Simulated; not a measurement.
Write the native input for the program that does the following.

```
Task                : relaxation of cell and atoms
Functional          : LDA
Potentials or basis : built-in PAW
Cutoff              : 420 eV (not typed: the program's choice for these potentials)
k mesh              : 5 × 5 × 5
Occupations         : fermi-dirac, width 0.05 eV
Spin                : no spin polarisation
Hubbard terms       : La f U = 1 eV
Hubbard projectors  : ortho-atomic (the default)
Double counting     : fll (the default)
```

The system is La3AlC.

```
CELL_PARAMETERS angstrom
5.20513 0.00000 0.00000
0.00000 5.20513 0.00000
0.00000 0.00000 5.20513
ATOMIC_POSITIONS crystal
La 0.00000 0.50000 0.50000
La 0.50000 0.00000 0.50000
La 0.50000 0.50000 0.00000
Al 0.00000 0.00000 0.00000
C 0.50000 0.50000 0.50000
```

The cell comes from a database or a generator and needn't be the stable form of this composition.

The input as run:

input.yaml

```yaml
crystal:
  lattice:
    - [5.205131, 0.0, 0.0]
    - [0.0, 5.205131, 0.0]
    - [0.0, 0.0, 5.205131]
  atoms:
    - { symbol: La, position: [0.0, 0.5, 0.5] }
    - { symbol: La, position: [0.5, 0.0, 0.5] }
    - { symbol: La, position: [0.5, 0.5, 0.0] }
    - { symbol: Al, position: [0.0, 0.0, 0.0] }
    - { symbol: C, position: [0.5, 0.5, 0.5] }
hamiltonian:
  xc: lda
  pseudopotentials: { kind: paw }
  hubbard: { sites: [{ species: La, l: f, u_eff: 1.0 }] }
kpoints:
  mp_grid: { grid: [5, 5, 5] }
scf:
  occupations: { method: fermi_dirac, width: 0.05 }
output:
  forces: true
  stress: true
  eigenvalues: true
relax:
  f_tol: 0.01
  max_steps: 40
  cell: { stress_tol: 0.05 }
```

Potentials or basis: built-in PAW.

Launch:

```bash
$ dft run input.yaml --threads 2 --pin off --max-ram 5632MiB --backend cpu --events-out ev --progress --plain --runs-dir out
```

It gave:

```json
{
 "Relaxed volume": "26.38 Å³/atom",
 "Relaxed cell": "a = 5.091 Å, b = 5.091 Å, c = 5.091 Å, α = 90.00°, β = 90.00°, γ = 90.00°",
 "Space group after relaxing (to 0.05 Å)": "Pm-3m (No. 221)",
 "Energy gained by relaxing": "22.4 meV/atom",
 "Ionic steps": "4",
 "Pressure after relaxing": "0.0 GPa",
 "Band gap on the k mesh": "none (metal or under the smearing width)"
}
```

Caveat: the magnetic or orbital state may not be the lowest; the plane-wave basis is chosen anew once the cell has moved, so the energies of steps on either side of that aren't comparable; U without spin polarisation on a metal has little footing; the PAW data sets come from PBE, with cores solved anew for the run's functional, which leaves a small shift of forces and pressure; the U is typed as a test and isn't derived for this compound.

It took 13 s on 2 threads of Intel(R) Xeon(R) Platinum 8175M CPU @ 2.50GHz (Skylake/Cascade Lake), on a shared host, peak memory 0.51 GiB.
